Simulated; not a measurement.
**BClGaH₅Si: a spread of methods and bases**

Aim: run BClGaH₅Si under a spread of inputs, and see what each costs and gives.

The runs use an electronic-structure code, Gaussian basis; the settings change from run to run.

## Step 1: The geometry

The structure was relaxed beforehand with PBE0-D4 in a triple-zeta def2 set.

SMILES `[SiH3][B](Cl)[GaH2]`, 9 atoms, charge 0, spin multiplicity 1.

Atoms are counted from 1 here; the program's logs count them from 0.

Bond lengths: Si1–B2 2.019 Å, Si1–H5 1.492 Å, Si1–H6 1.492 Å, Si1–H7 1.488 Å, B2–Cl3 1.755 Å, B2–Ga4 2.089 Å, Ga4–H8 1.574 Å, Ga4–H9 1.574 Å. Angles: B2–Si1–H5 108.5°, B2–Si1–H6 108.6°, B2–Si1–H7 114.2°, H5–Si1–H6 107.1°, H5–Si1–H7 109.1°, H6–Si1–H7 109.1°, Si1–B2–Cl3 118.5°, Si1–B2–Ga4 124.8°, Cl3–B2–Ga4 116.7°, B2–Ga4–H8 121.4°, B2–Ga4–H9 121.4°, H8–Ga4–H9 117.2°.

## Step 2: wB97M-V/cc-pVTZ

Options: relativity set to scalar.

Contents of in.yaml:

```yaml
crystal:
  periodic: [false, false, false]
  atoms:
    - {symbol: Si, position_ang: [0.315626, 1.250737, -1.018581]}
    - {symbol: B, position_ang: [0.494362, -0.539822, -0.102681]}
    - {symbol: Cl, position_ang: [1.799363, -1.605710, -0.593480]}
    - {symbol: Ga, position_ang: [-0.771421, -1.238107, 1.405804]}
    - {symbol: H, position_ang: [-1.032241, 1.324532, -1.653241]}
    - {symbol: H, position_ang: [0.371209, 2.322904, 0.016833]}
    - {symbol: H, position_ang: [1.354269, 1.515750, -2.050143]}
    - {symbol: H, position_ang: [-2.066211, -2.067250, 1.070962]}
    - {symbol: H, position_ang: [-0.464965, -0.963024, 2.924529]}
basis:
  gaussian: {orbitals: cc-pVTZ}
hamiltonian: {xc: {name: wB97M-V}, pseudopotentials: {relativity: scalar}}
output: {forces: true}
```

Started as:

```console
> dft run in.yaml --threads 4 --pin off --events-out ev --progress --plain --max-ram 10444MiB
```

Log, shortened:

```text
Functional definition: wB97M-V
  name "wB97M-V"
  cite "Mardirossian & Head-Gordon, J. Chem. Phys. 144, 214110 (2016) doi:10.1063/1.4952647"
  cite "Becke, J. Chem. Phys. 107, 8554 (1997) doi:10.1063/1.475007"
  cite "Vydrov & Van Voorhis, J. Chem. Phys. 133, 244103 (2010) doi:10.1063/1.3521275"
  # Of w^i u^j: cxij and so on, Table III.
[...]
  gx(w, u) = 1 - cx + cx01*u + cx10*w
  gss(w, u) = css00 + css04*u^4 + css10*w + css20*w^2 + css43*w^4*u^3
  gos(w, u) = cos00 + cos10*w + (cos20 + cos21*u)*w^2 + (cos60 + cos61*u)*w^6
[...]
      + integral(e_c_pw_mod_opposite_spin*gos(b97_w_opposite, b97_u_opposite)) + vv10(b, c)
1452 factors; their error is unknown
318 factors; integrals over basis functions are off by at most 1.5e-5 eV
[...]
mean field -73991.16650028 eV, -2719.1252158714 hartree, gradient 7.5e-5 eV, S^2 0.000000; 0 other end points of the search recorded, 0 dependent functions left out
[...]
reference -73991.16656171 eV, -2719.1252181289 hartree; 36, 36 occupied and 175, 175 virtual orbitals, 1452 factors
Total energy: -73991.16656171 eV, -2719.1252181289 hartree
Relativity: scalar
Atom 0 at     0.315626     1.250737    -1.018581 Å, force    -0.024427     0.082869    -0.028419 eV/Å
Atom 1 at     0.494362    -0.539822    -0.102681 Å, force    -0.264489     0.020528     0.215666 eV/Å
Atom 2 at     1.799363    -1.605710    -0.593480 Å, force     0.046996    -0.066005    -0.001255 eV/Å
Atom 3 at    -0.771421    -1.238107     1.405804 Å, force     0.045977     0.011678    -0.046616 eV/Å
Atom 4 at    -1.032241     1.324532    -1.653241 Å, force     0.126489    -0.004600     0.060719 eV/Å
Atom 5 at     0.371209     2.322904     0.016833 Å, force    -0.007542    -0.099587    -0.098485 eV/Å
Atom 6 at     1.354269     1.515750    -2.050143 Å, force    -0.096094    -0.032327     0.099896 eV/Å
Atom 7 at    -2.066211    -2.067250     1.070962 Å, force     0.171293     0.102107    -0.002595 eV/Å
Atom 8 at    -0.464965    -0.963024     2.924529 Å, force     0.001798    -0.014662    -0.198910 eV/Å
Dipole moment:    -0.003117     0.034665    -0.017359 e Å
```

Run time: 20 s. Hardware: 4 threads of Arm Neoverse N1, shared host; peak memory 0.86 GiB.

Largest force 0.342 eV/Å, dipole 0.19 D.

## Step 3: B97/ANO-RCC-VTZP

Set apart from the defaults: atoms shaken by 0.15 Å.

Contents of in.yaml:

```yaml
crystal:
  periodic: [false, false, false]
  atoms:
    - {symbol: Si, position_ang: [0.363778, 1.314396, -1.047365]}
    - {symbol: B, position_ang: [0.409294, -0.358759, -0.184668]}
    - {symbol: Cl, position_ang: [1.614468, -1.833798, -0.742647]}
    - {symbol: Ga, position_ang: [-0.815317, -1.260864, 1.191384]}
    - {symbol: H, position_ang: [-1.057637, 1.456857, -1.644585]}
    - {symbol: H, position_ang: [0.409267, 2.615512, 0.149170]}
    - {symbol: H, position_ang: [1.519953, 1.581611, -2.157811]}
    - {symbol: H, position_ang: [-1.926919, -2.134127, 0.872901]}
    - {symbol: H, position_ang: [-0.447864, -1.013402, 2.898741]}
basis:
  gaussian: {orbitals: ANO-RCC-VTZP}
hamiltonian: {xc: {name: B97}}
output: {forces: true}
```

Same command.

Log, shortened:

```text
Functional definition: B97
  name "B97"
  cite "Becke, J. Chem. Phys. 107, 8554 (1997) doi:10.1063/1.475007"
[...]
      + integral(e_c_pw_opposite_spin*poly(b97_u_opposite, cos0, cos1, cos2))
1765 factors; their error is unknown
[...]
mean field -74103.28169375 eV, -2723.2453732371 hartree, gradient 4.3e-5 eV, S^2 0.000000; 0 other end points of the search recorded, 0 dependent functions left out
[...]
reference -74103.28174418 eV, -2723.2453750903 hartree; 36, 36 occupied and 175, 175 virtual orbitals, 1765 factors
Total energy: -74103.28174418 eV, -2723.2453750903 hartree
Relativity: scalar
Atom 0 at     0.363778     1.314396    -1.047365 Å, force     0.707966     4.230968    -0.818060 eV/Å
Atom 1 at     0.409294    -0.358759    -0.184668 Å, force     1.234354    -3.647390     0.235290 eV/Å
Atom 2 at     1.614468    -1.833798    -0.742647 Å, force    -1.300911     1.912103     0.607249 eV/Å
Atom 3 at    -0.815317    -1.260864     1.191384 Å, force     1.653033     1.331513     2.418126 eV/Å
Atom 4 at    -1.057637     1.456857    -1.644585 Å, force     0.881469    -0.140240     0.234169 eV/Å
Atom 5 at     0.409267     2.615512     0.149170 Å, force     0.017808    -2.049133    -1.767213 eV/Å
Atom 6 at     1.519953     1.581611    -2.157811 Å, force    -1.401955    -0.217502     1.234036 eV/Å
Atom 7 at    -1.926919    -2.134127     0.872901 Å, force    -1.447125    -1.133953    -0.412205 eV/Å
Atom 8 at    -0.447864    -1.013402     2.898741 Å, force    -0.344637    -0.286366    -1.731393 eV/Å
Dipole moment:    -0.207291     0.143641    -0.097760 e Å
```

It took 25 s on 4 threads of Arm Neoverse N1, shared host; peak memory 0.93 GiB.

Largest force 4.367 eV/Å, dipole 1.30 D.

## Step 4: HSE06/aug-cc-pVDZ

This run has atoms shaken by 0.15 Å.

Contents of in.yaml:

```yaml
crystal:
  periodic: [false, false, false]
  atoms:
    - {symbol: Si, position_ang: [0.193144, 1.084769, -1.153079]}
    - {symbol: B, position_ang: [0.361886, -0.534406, 0.182227]}
    - {symbol: Cl, position_ang: [1.623408, -1.491061, -0.264907]}
    - {symbol: Ga, position_ang: [-0.876285, -1.262854, 1.443747]}
    - {symbol: H, position_ang: [-1.239936, 1.626214, -1.848617]}
    - {symbol: H, position_ang: [0.390865, 2.187119, -0.033067]}
    - {symbol: H, position_ang: [0.932965, 1.368695, -1.967710]}
    - {symbol: H, position_ang: [-2.071886, -1.961863, 1.014325]}
    - {symbol: H, position_ang: [-0.466086, -1.087068, 2.899505]}
basis:
  gaussian: {orbitals: aug-cc-pVDZ}
hamiltonian: {xc: {name: HSE06}}
output: {forces: true}
```

Same command.

Log, shortened:

```text
Functional definition: HSE06
  name "HSE06"
  cite "Heyd, Scuseria & Ernzerhof, J. Chem. Phys. 118, 8207 (2003) doi:10.1063/1.1564060"
  cite "Krukau, Vydrov, Izmaylov & Scuseria, J. Chem. Phys. 125, 224106 (2006) doi:10.1063/1.2404663"
  cite "Heyd & Scuseria, J. Chem. Phys. 120, 7274 (2004) doi:10.1063/1.1668634"
  cite "Ernzerhof & Perdew, J. Chem. Phys. 109, 3313 (1998) doi:10.1063/1.476928"
  cite "Perdew, Burke & Ernzerhof, Phys. Rev. Lett. 77, 3865 (1996) doi:10.1103/PhysRevLett.77.3865"
  parent pbe
[...]
  # The whole range is PBE's own exchange, as in plane waves. The composition of these papers is wPBEh.
[...]
1601 factors; integrals over basis functions are off by at most 5.3e-4 eV
228 factors; integrals over basis functions are off by at most 1.0e-6 eV
[...]
Total energy: -73515.79726763 eV, -2701.6557187882 hartree
Atom 0 at     0.193144     1.084769    -1.153079 Å, force   -11.250219    -1.380605    11.127928 eV/Å
Atom 1 at     0.361886    -0.534406     0.182227 Å, force    -1.605294     3.202738    -2.722545 eV/Å
Atom 2 at     1.623408    -1.491061    -0.264907 Å, force     3.383889    -2.461648    -0.681671 eV/Å
Atom 3 at    -0.876285    -1.262854     1.443747 Å, force     0.050650     0.422559     1.801655 eV/Å
Atom 4 at    -1.239936     1.626214    -1.848617 Å, force     1.466323    -1.051394     1.058507 eV/Å
Atom 5 at     0.390865     2.187119    -0.033067 Å, force    -0.085225    -0.457398    -0.709276 eV/Å
Atom 6 at     0.932965     1.368695    -1.967710 Å, force     9.830880     2.903473   -10.291628 eV/Å
Atom 7 at    -2.071886    -1.961863     1.014325 Å, force    -1.750116    -1.100721    -0.509297 eV/Å
Atom 8 at    -0.466086    -1.087068     2.899505 Å, force    -0.040887    -0.077004     0.926327 eV/Å
Dipole moment:     0.065017    -0.224651    -0.026751 e Å
```

Wall time 7.5 s (4 threads of Arm Neoverse N1, shared host); peak memory 0.53 GiB.

Largest force 15.884 eV/Å, dipole 1.13 D.

## Step 5: LC-wPBE/6-31G*

This run has coordinates scaled by 1.12.

Contents of in.yaml:

```yaml
crystal:
  periodic: [false, false, false]
  atoms:
    - {symbol: Si, position_ang: [0.353501, 1.400826, -1.140811]}
    - {symbol: B, position_ang: [0.553685, -0.604601, -0.115003]}
    - {symbol: Cl, position_ang: [2.015286, -1.798396, -0.664698]}
    - {symbol: Ga, position_ang: [-0.863992, -1.386679, 1.574500]}
    - {symbol: H, position_ang: [-1.156110, 1.483476, -1.851630]}
    - {symbol: H, position_ang: [0.415755, 2.601652, 0.018853]}
    - {symbol: H, position_ang: [1.516782, 1.697640, -2.296160]}
    - {symbol: H, position_ang: [-2.314157, -2.315320, 1.199477]}
    - {symbol: H, position_ang: [-0.520761, -1.078587, 3.275472]}
basis:
  gaussian: {orbitals: "6-31G*"}
hamiltonian: {xc: {name: LC-wPBE}}
output: {forces: true}
```

Same command.

Log, shortened:

```text
Functional definition: LC-wPBE
  name "LC-wPBE"
  cite "Vydrov & Scuseria, J. Chem. Phys. 125, 234109 (2006) doi:10.1063/1.2409292"
  cite "Heyd & Scuseria, J. Chem. Phys. 120, 7274 (2004) doi:10.1063/1.1668634"
  cite "Ernzerhof & Perdew, J. Chem. Phys. 109, 3313 (1998) doi:10.1063/1.476928"
  cite "Perdew, Burke & Ernzerhof, Phys. Rev. Lett. 77, 3865 (1996) doi:10.1103/PhysRevLett.77.3865"
  parent pbe
[...]
1190 factors; their error is unknown
359 factors; integrals over basis functions are off by at most 1.9e-5 eV
[...]
mean field -73511.64520221 eV, -2701.5031331986 hartree, gradient 7.4e-5 eV, S^2 0.000000; 0 other end points of the search recorded, 0 dependent functions left out
[...]
reference -73511.64520222 eV, -2701.5031331989 hartree; 36, 36 occupied and 62, 62 virtual orbitals, 1190 factors
Total energy: -73511.64520222 eV, -2701.5031331989 hartree
Atom 0 at     0.353501     1.400826    -1.140811 Å, force    -0.129403     0.341629    -0.106803 eV/Å
Atom 1 at     0.553685    -0.604601    -0.115003 Å, force     0.853168    -0.536012    -0.418467 eV/Å
Atom 2 at     2.015286    -1.798396    -0.664698 Å, force    -2.414131     2.004310     0.888528 eV/Å
Atom 3 at    -0.863992    -1.386679     1.574500 Å, force    -0.070688    -0.187493     0.174391 eV/Å
Atom 4 at    -1.156110     1.483476    -1.851630 Å, force     2.219647    -0.155600     1.044744 eV/Å
Atom 5 at     0.415755     2.601652     0.018853 Å, force    -0.073942    -1.789288    -1.684132 eV/Å
Atom 6 at     1.516782     1.697640    -2.296160 Å, force    -1.728764    -0.469284     1.734567 eV/Å
Atom 7 at    -2.314157    -2.315320     1.199477 Å, force     1.698998     1.104045     0.372041 eV/Å
Atom 8 at    -0.520761    -1.078587     3.275472 Å, force    -0.354885    -0.312309    -2.004868 eV/Å
Dipole moment:    -0.210071     0.169613     0.080898 e Å
```

Run time: 2.5 s. Hardware: 4 threads of Arm Neoverse N1, shared host.

Largest force 3.261 eV/Å, dipole 1.35 D.

(Continued in part 2 of 2.)
